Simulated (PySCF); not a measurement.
# Solver options tried on RbF

Aim: find out which solver settings change the answer for RbF.

Computed with PySCF 2.14.0. Level: method and basis as typed in the scripts.

4 further runs of the same task are left out: 2 for a known fault of the program, 2 that didn't finish.

### Step 1. Starting geometry

RbF: 2 atoms, charge 0, spin multiplicity 1.

Bond lengths: Rb1–F2 2.488 Å.

### Step 2. The base run

The input, input.py:

```python
from pyscf import gto, dft
from pyscf.prop.polarizability import rhf as pol

mol = gto.M(
    atom='Rb 0 0 0; F 0 0 2.488',
    basis='jorge-dzp-dkh',
    charge=0,
    spin=0,
    verbose=4,
)
mf = dft.RKS(mol, xc='bhandhlyp')
mf = mf.sfx2c1e()
mf.kernel()
print('polarizability (a.u.)')
print(pol.Polarizability(mf).polarizability().round(4))
mf.dip_moment()
print('orbital energies (hartree):', mf.mo_energy[..., max(0, mol.nelec[1]-3):mol.nelec[0]+3].round(4))
```

The run is started by

```console
> python input.py
```

The log of this run is left out.

In short: E(SCF) = -3080.697935 Eh, 9 cycles, μ = 10.03 D, α(xx, yy, zz) = 12.6, 12.6, 21.5 bohr³.

The bond length is a typed value, not an optimised one.

### Step 3. Cycle limit 200

Run 1 changes cycle limit: 50 → 200.

input.py: that of step 2 with these lines changed.

```diff
@@ -12,2 +12,3 @@
 mf = mf.sfx2c1e()
+mf.max_cycle = 200
 mf.kernel()
```

The run is started by

```console
> python input.py
```

Log, cut to the lines that bear on the results:

```text
[lines on the frontier levels of each cycle are left out]
PySCF version 2.14.0

[INPUT] verbose = 4
[INPUT] num. atoms = 2
[INPUT] num. electrons = 46
[INPUT] charge = 0
[INPUT] spin (= nelec alpha-beta = 2S) = 0
[INPUT] symmetry False subgroup None
[INPUT] Mole.unit = angstrom
[INPUT] Symbol           X                Y                Z      unit          X                Y                Z       unit  Magmom
[INPUT]  1 Rb     0.000000000000   0.000000000000   0.000000000000 AA    0.000000000000   0.000000000000   0.000000000000 Bohr   0.0
[INPUT]  2 F      0.000000000000   0.000000000000   2.488000000000 AA    0.000000000000   0.000000000000   4.701638597918 Bohr   0.0

nuclear repulsion = 70.8263710757074
number of shells = 23
number of NR pGTOs = 123
number of NR cGTOs = 51
basis = jorge-dzp-dkh
ecp = {}

******** <class 'pyscf.x2c.sfx2c1e.sfX2C1eRKS'> ********
method = sfX2C1eRKS
initial guess = minao
damping factor = 0
level_shift factor = 0
DIIS = <class 'pyscf.scf.diis.CDIIS'>
diis_start_cycle = 1
diis_space = 8
diis_damp = 0
SCF conv_tol = 1e-09
SCF conv_tol_grad = None
SCF max_cycles = 200
direct_scf = True
direct_scf_tol = 1e-13
XC library pyscf.dft.libxc version 7.0.0
    S. Lehtola, C. Steigemann, M. J.T. Oliveira, and M. A.L. Marques.,  SoftwareX 7, 1–5 (2018)
XC functionals = bhandhlyp
    A. D. Becke.,  J. Chem. Phys. 98, 1372 (1993)
    Defined through Gaussian implementation.
radial grids:
    Treutler-Ahlrichs [JCP 102, 346 (1995); DOI:10.1063/1.469408] (M4) radial grids

becke partition: Becke, JCP 88, 2547 (1988); DOI:10.1063/1.454033
pruning grids: <function nwchem_prune>
grids dens level: 3
symmetrized grids: False
atomic radii adjust function: <function treutler_atomic_radii_adjust>
small_rho_cutoff = 0

******** <class 'pyscf.x2c.sfx2c1e.SpinFreeX2CHelper'> ********
approx = 1e
xuncontract = 1
Set gradient conv threshold to 3.16228e-05
Initial guess from minao.
tot grids = 36176
init E= -3080.34406680724
cycle= 1 E= -3080.57295912371  delta_E= -0.229  |g|= 0.802  |ddm|= 1.13
cycle= 2 E= -3078.45301420996  delta_E= 2.12  |g|= 3.05  |ddm|=  2.7
cycle= 3 E= -3080.69622418074  delta_E= -2.24  |g|= 0.071  |ddm|= 2.42
cycle= 4 E= -3080.69782348394  delta_E= -0.0016  |g|= 0.0202  |ddm|= 0.199
cycle= 5 E= -3080.69792732069  delta_E= -0.000104  |g|= 0.00644  |ddm|= 0.0289
cycle= 6 E= -3080.69793521729  delta_E= -7.9e-06  |g|= 0.0007  |ddm|= 0.00693
cycle= 7 E= -3080.69793535983  delta_E= -1.43e-07  |g|= 5.98e-05  |ddm|= 0.00137
cycle= 8 E= -3080.69793536501  delta_E= -5.18e-09  |g|= 1.64e-05  |ddm|= 0.000266
cycle= 9 E= -3080.69793536544  delta_E= -4.26e-10  |g|= 1.95e-06  |ddm|= 9.21e-05
Extra cycle  E= -3080.69793536544  delta_E= -5.46e-12  |g|= 8.78e-07  |ddm|= 9.52e-06
converged SCF energy = -3080.69793536544
polarizability (a.u.)
Isotropic polarizability 15.5467112952
Polarizability anisotropy 8.96513978077
[[12.5583 -0.      0.    ]
 [-0.     12.5583  0.    ]
 [ 0.      0.     21.5235]]
Dipole moment(X, Y, Z, Debye): -0.00000,  0.00000, -10.02884
orbital energies (hartree): [-0.2508 -0.2479 -0.2479 -0.0369  0.0083  0.0083]
```

Run time: 4.2 s. Hardware: 1 thread, shared host.

Result: E(SCF) = -3080.697935 Eh (no change), 9 cycles, μ = 10.03 D, α(xx, yy, zz) = 12.6, 12.6, 21.5 bohr³.

### Step 4. Convergence threshold 1e-16 hartree

Run 2 changes convergence threshold: default → 1e-16 hartree.

input.py: that of step 2 with these lines changed.

```diff
@@ -12,2 +12,3 @@
 mf = mf.sfx2c1e()
+mf.conv_tol = 1e-16
 mf.kernel()
```

The run is started by

```console
> python input.py
```

Log, cut to the lines that bear on the results:

```text
[lines on the frontier levels of each cycle are left out]
[... 29 set-up lines left out, the same as in an earlier log ...]
SCF conv_tol = 1e-16
[... 1 set-up line left out, the same as in an earlier log ...]
SCF max_cycles = 50
[... 20 set-up lines left out, the same as in an earlier log ...]
Set gradient conv threshold to 1e-08
[... 2 set-up lines left out, the same as in an earlier log ...]
init E= -3080.34406680724
cycle= 1 E= -3080.57295912371  delta_E= -0.229  |g|= 0.802  |ddm|= 1.13
cycle= 2 E= -3078.45301420996  delta_E= 2.12  |g|= 3.05  |ddm|=  2.7
cycle= 3 E= -3080.69622418074  delta_E= -2.24  |g|= 0.071  |ddm|= 2.42
cycle= 4 E= -3080.69782348394  delta_E= -0.0016  |g|= 0.0202  |ddm|= 0.199
cycle= 5 E= -3080.69792732069  delta_E= -0.000104  |g|= 0.00644  |ddm|= 0.0289
cycle= 6 E= -3080.69793521729  delta_E= -7.9e-06  |g|= 0.0007  |ddm|= 0.00693
cycle= 7 E= -3080.69793535983  delta_E= -1.43e-07  |g|= 5.98e-05  |ddm|= 0.00137
cycle= 8 E= -3080.69793536501  delta_E= -5.18e-09  |g|= 1.64e-05  |ddm|= 0.000266
cycle= 9 E= -3080.69793536544  delta_E= -4.26e-10  |g|= 1.95e-06  |ddm|= 9.21e-05
cycle= 10 E= -3080.69793536544  delta_E= -6.37e-12  |g|= 2.57e-07  |ddm|= 1.33e-05
cycle= 11 E= -3080.69793536544  delta_E=    0  |g|= 2.53e-08  |ddm|= 1.78e-06
cycle= 12 E= -3080.69793536544  delta_E= 2.73e-12  |g|= 6.28e-09  |ddm|= 1.73e-07
cycle= 13 E= -3080.69793536544  delta_E= -3.18e-12  |g|= 3.06e-09  |ddm|= 1.3e-08
cycle= 14 E= -3080.69793536544  delta_E= 2.27e-12  |g|= 2.37e-09  |ddm|= 2.1e-09
cycle= 15 E= -3080.69793536544  delta_E=    0  |g|= 1.65e-09  |ddm|= 2.86e-09
Extra cycle  E= -3080.69793536544  delta_E= -1.82e-12  |g|= 6.05e-10  |ddm|= 6.03e-09
converged SCF energy = -3080.69793536544
polarizability (a.u.)
Isotropic polarizability 15.5467622378
Polarizability anisotropy 8.96527225323
[[12.5583 -0.      0.    ]
 [-0.     12.5583  0.    ]
 [ 0.      0.     21.5236]]
Dipole moment(X, Y, Z, Debye): -0.00000,  0.00000, -10.02883
orbital energies (hartree): [-0.2508 -0.2479 -0.2479 -0.0369  0.0083  0.0083]
```

Run time: 4.8 s. Hardware: 1 thread, shared host.

Result: E(SCF) = -3080.697935 Eh (no change), 15 cycles, μ = 10.03 D, α(xx, yy, zz) = 12.6, 12.6, 21.5 bohr³.

### Step 5. Convergence threshold 1e-13 hartree

Run 3 changes convergence threshold: default → 1e-13 hartree.

input.py: that of step 2 with these lines changed.

```diff
@@ -12,2 +12,3 @@
 mf = mf.sfx2c1e()
+mf.conv_tol = 1e-13
 mf.kernel()
```

The run is started by

```console
> python input.py
```

Log, cut to the lines that bear on the results:

```text
[lines on the frontier levels of each cycle are left out]
[... 29 set-up lines left out, the same as in an earlier log ...]
SCF conv_tol = 1e-13
[... 22 set-up lines left out, the same as in an earlier log ...]
Set gradient conv threshold to 3.16228e-07
[... 2 set-up lines left out, the same as in an earlier log ...]
init E= -3080.34406680724
cycle= 1 E= -3080.57295912371  delta_E= -0.229  |g|= 0.802  |ddm|= 1.13
cycle= 2 E= -3078.45301420996  delta_E= 2.12  |g|= 3.05  |ddm|=  2.7
cycle= 3 E= -3080.69622418074  delta_E= -2.24  |g|= 0.071  |ddm|= 2.42
cycle= 4 E= -3080.69782348394  delta_E= -0.0016  |g|= 0.0202  |ddm|= 0.199
cycle= 5 E= -3080.69792732069  delta_E= -0.000104  |g|= 0.00644  |ddm|= 0.0289
cycle= 6 E= -3080.69793521729  delta_E= -7.9e-06  |g|= 0.0007  |ddm|= 0.00693
cycle= 7 E= -3080.69793535983  delta_E= -1.43e-07  |g|= 5.98e-05  |ddm|= 0.00137
cycle= 8 E= -3080.69793536501  delta_E= -5.18e-09  |g|= 1.64e-05  |ddm|= 0.000266
cycle= 9 E= -3080.69793536544  delta_E= -4.26e-10  |g|= 1.95e-06  |ddm|= 9.21e-05
cycle= 10 E= -3080.69793536544  delta_E= -6.37e-12  |g|= 2.57e-07  |ddm|= 1.33e-05
cycle= 11 E= -3080.69793536544  delta_E=    0  |g|= 2.53e-08  |ddm|= 1.78e-06
Extra cycle  E= -3080.69793536544  delta_E= 2.27e-12  |g|= 7.61e-09  |ddm|= 1.38e-07
converged SCF energy = -3080.69793536544
polarizability (a.u.)
Isotropic polarizability 15.5467618328
Polarizability anisotropy 8.96527078655
[[12.5583 -0.      0.    ]
 [-0.     12.5583  0.    ]
 [ 0.      0.     21.5236]]
Dipole moment(X, Y, Z, Debye): -0.00000,  0.00000, -10.02883
orbital energies (hartree): [-0.2508 -0.2479 -0.2479 -0.0369  0.0083  0.0083]
```

Wall time 4.5 s (1 thread, shared host).

Result: E(SCF) = -3080.697935 Eh (no change), 11 cycles, μ = 10.03 D, α(xx, yy, zz) = 12.6, 12.6, 21.5 bohr³.

### Step 6. Level shift 0.3 hartree

Run 4 changes level shift: none → 0.3 hartree.

input.py: that of step 2 with these lines changed.

```diff
@@ -12,2 +12,3 @@
 mf = mf.sfx2c1e()
+mf.level_shift = 0.3
 mf.kernel()
```

The run is started by

```console
> python input.py
```

Log, cut to the lines that bear on the results:

```text
[lines on the frontier levels of each cycle are left out]
[... 24 set-up lines left out, the same as in an earlier log ...]
level_shift factor = 0.3
[... 30 set-up lines left out, the same as in an earlier log ...]
init E= -3080.34406680724
cycle= 1 E= -3080.57597650126  delta_E= -0.232  |g|= 0.791  |ddm|= 1.12
cycle= 2 E= -3080.63650433176  delta_E= -0.0605  |g|= 0.641  |ddm|= 1.02
cycle= 3 E= -3080.69423784528  delta_E= -0.0577  |g|= 0.147  |ddm|= 0.284
cycle= 4 E= -3080.69776258636  delta_E= -0.00352  |g|= 0.0299  |ddm|= 0.0732
cycle= 5 E= -3080.69792749768  delta_E= -0.000165  |g|= 0.00448  |ddm|= 0.0187
cycle= 6 E= -3080.69793407847  delta_E= -6.58e-06  |g|= 0.000988  |ddm|= 0.00539
cycle= 7 E= -3080.69793497913  delta_E= -9.01e-07  |g|= 0.000443  |ddm|= 0.0023
cycle= 8 E= -3080.69793524158  delta_E= -2.62e-07  |g|= 0.000254  |ddm|= 0.00122
cycle= 9 E= -3080.69793532434  delta_E= -8.28e-08  |g|= 0.000163  |ddm|= 0.00065
cycle= 10 E= -3080.69793535188  delta_E= -2.75e-08  |g|= 9.33e-05  |ddm|= 0.000348
cycle= 11 E= -3080.69793536083  delta_E= -8.95e-09  |g|= 5.7e-05  |ddm|= 0.000191
cycle= 12 E= -3080.69793536386  delta_E= -3.02e-09  |g|= 3.38e-05  |ddm|= 0.000108
cycle= 13 E= -3080.6979353649  delta_E= -1.04e-09  |g|= 1.98e-05  |ddm|= 6.33e-05
cycle= 14 E= -3080.69793536526  delta_E= -3.59e-10  |g|= 1.15e-05  |ddm|= 3.74e-05
Extra cycle  E= -3080.69793536539  delta_E= -1.31e-10  |g|= 1.6e-05  |ddm|= 4.48e-05
converged SCF energy = -3080.69793536539
polarizability (a.u.)
Isotropic polarizability 15.5466832962
Polarizability anisotropy 8.96558207708
[[12.5582 -0.      0.    ]
 [-0.     12.5582  0.    ]
 [ 0.      0.     21.5237]]
Dipole moment(X, Y, Z, Debye): -0.00000,  0.00000, -10.02883
orbital energies (hartree): [-0.2508 -0.2479 -0.2479 -0.0369  0.0083  0.0083]
```

It took 5.4 s on 1 thread, shared host.

Outcome: E(SCF) = -3080.697935 Eh (no change), 14 cycles, μ = 10.03 D, α(xx, yy, zz) = 12.6, 12.6, 21.5 bohr³.

### Step 7. Damping 0.2

Run 5 changes damping: none → 0.2.

input.py: that of step 2 with these lines changed.

```diff
@@ -12,2 +12,4 @@
 mf = mf.sfx2c1e()
+mf.damp = 0.2
+mf.diis_start_cycle = 8
 mf.kernel()
```

The run is started by

```console
> python input.py
```

Log, cut to the lines that bear on the results:

```text
[lines on the frontier levels of each cycle are left out]
[... 23 set-up lines left out, the same as in an earlier log ...]
damping factor = 0.2
[... 2 set-up lines left out, the same as in an earlier log ...]
diis_start_cycle = 8
[... 28 set-up lines left out, the same as in an earlier log ...]
init E= -3080.34406680724
cycle= 1 E= -3080.57295912371  delta_E= -0.229  |g|= 0.802  |ddm|= 1.13
cycle= 2 E= -3080.6134160205  delta_E= -0.0405  |g|= 0.708  |ddm|= 1.35
cycle= 3 E= -3080.64782208861  delta_E= -0.0344  |g|= 0.54  |ddm|= 0.997
cycle= 4 E= -3080.66209284206  delta_E= -0.0143  |g|= 0.454  |ddm|= 0.829
cycle= 5 E= -3080.67617057154  delta_E= -0.0141  |g|= 0.359  |ddm|= 0.689
cycle= 6 E= -3080.68331796066  delta_E= -0.00715  |g|= 0.292  |ddm|= 0.532
cycle= 7 E= -3080.68903942595  delta_E= -0.00572  |g|= 0.23  |ddm|= 0.439
cycle= 8 E= -3080.68256448258  delta_E= 0.00647  |g|= 0.299  |ddm|= 0.445
cycle= 9 E= -3080.6767282883  delta_E= 0.00584  |g|= 0.355  |ddm|= 0.535
cycle= 10 E= -3080.69792679563  delta_E= -0.0212  |g|= 0.0066  |ddm|= 0.265
cycle= 11 E= -3080.69793523701  delta_E= -8.44e-06  |g|= 0.000446  |ddm|= 0.00531
cycle= 12 E= -3080.69793535364  delta_E= -1.17e-07  |g|= 0.00014  |ddm|= 0.00125
cycle= 13 E= -3080.6979353646  delta_E= -1.1e-08  |g|= 2.96e-05  |ddm|= 0.000325
cycle= 14 E= -3080.69793536542  delta_E= -8.14e-10  |g|= 4.24e-06  |ddm|= 0.000122
Extra cycle  E= -3080.69793536544  delta_E= -2.41e-11  |g|= 1.31e-06  |ddm|= 1.9e-05
converged SCF energy = -3080.69793536544
polarizability (a.u.)
Isotropic polarizability 15.5468201734
Polarizability anisotropy 8.96545498735
[[12.5583 -0.      0.    ]
 [-0.     12.5583  0.    ]
 [ 0.      0.     21.5238]]
Dipole moment(X, Y, Z, Debye): -0.00000,  0.00000, -10.02882
orbital energies (hartree): [-0.2508 -0.2479 -0.2479 -0.0369  0.0083  0.0083]
```

Run time: 4.8 s. Hardware: 1 thread, shared host.

Outcome: E(SCF) = -3080.697935 Eh (no change), 14 cycles, μ = 10.03 D, α(xx, yy, zz) = 12.6, 12.6, 21.5 bohr³.

The script also starts DIIS later, which adds to the count of cycles.

### Step 8. Comparison

| run | E(SCF) (hartree) | from base (eV) | cycles | gap (eV) | SCF dipole (D) |
| --- | --- | --- | --- | --- | --- |
| base | -3080.697935 | 0 | 9 | 5.74 | 10.03 |
| cycle limit 200 | -3080.697935 | 0.0000 | 9 | 5.74 | 10.03 |
| convergence threshold 1e-16 hartree | -3080.697935 | 0.0000 | 15 | 5.74 | 10.03 |
| convergence threshold 1e-13 hartree | -3080.697935 | 0.0000 | 11 | 5.74 | 10.03 |
| level shift 0.3 hartree | -3080.697935 | 0.0000 | 14 | 5.74 | 10.03 |
| damping 0.2 | -3080.697935 | 0.0000 | 14 | 5.74 | 10.03 |

Wall time on 1 thread, shared host, start-up included: base 4.4 s; cycle limit 200 4.2 s; convergence threshold 1e-16 hartree 4.8 s; convergence threshold 1e-13 hartree 4.5 s; level shift 0.3 hartree 5.4 s; damping 0.2 4.8 s.

Distance from each run's final energy (log10 hartree) by cycle:

| run | cycle 1 | cycle 2 | cycle 3 | cycle 5 | cycle 8 | cycle 12 |
| --- | --- | --- | --- | --- | --- | --- |
| base | -0.9 | 0.4 | -2.8 | -5.1 | -9.4 | done |
| cycle limit 200 | -0.9 | 0.4 | -2.8 | -5.1 | -9.4 | done |
| convergence threshold 1e-16 hartree | -0.9 | 0.4 | -2.8 | -5.1 | -9.4 | < -11 |
| convergence threshold 1e-13 hartree | -0.9 | 0.4 | -2.8 | -5.1 | -9.4 | done |
| level shift 0.3 hartree | -0.9 | -1.2 | -2.4 | -5.1 | -6.9 | -8.8 |
| damping 0.2 | -0.9 | -1.1 | -1.3 | -1.7 | -1.8 | -7.9 |

The SCF energy stays the same, to the digits that matter, with cycle limit 200 or convergence threshold 1e-16 hartree or convergence threshold 1e-13 hartree or level shift 0.3 hartree or damping 0.2. The base needs 9 cycles and the run with level shift 0.3 hartree needs 14.
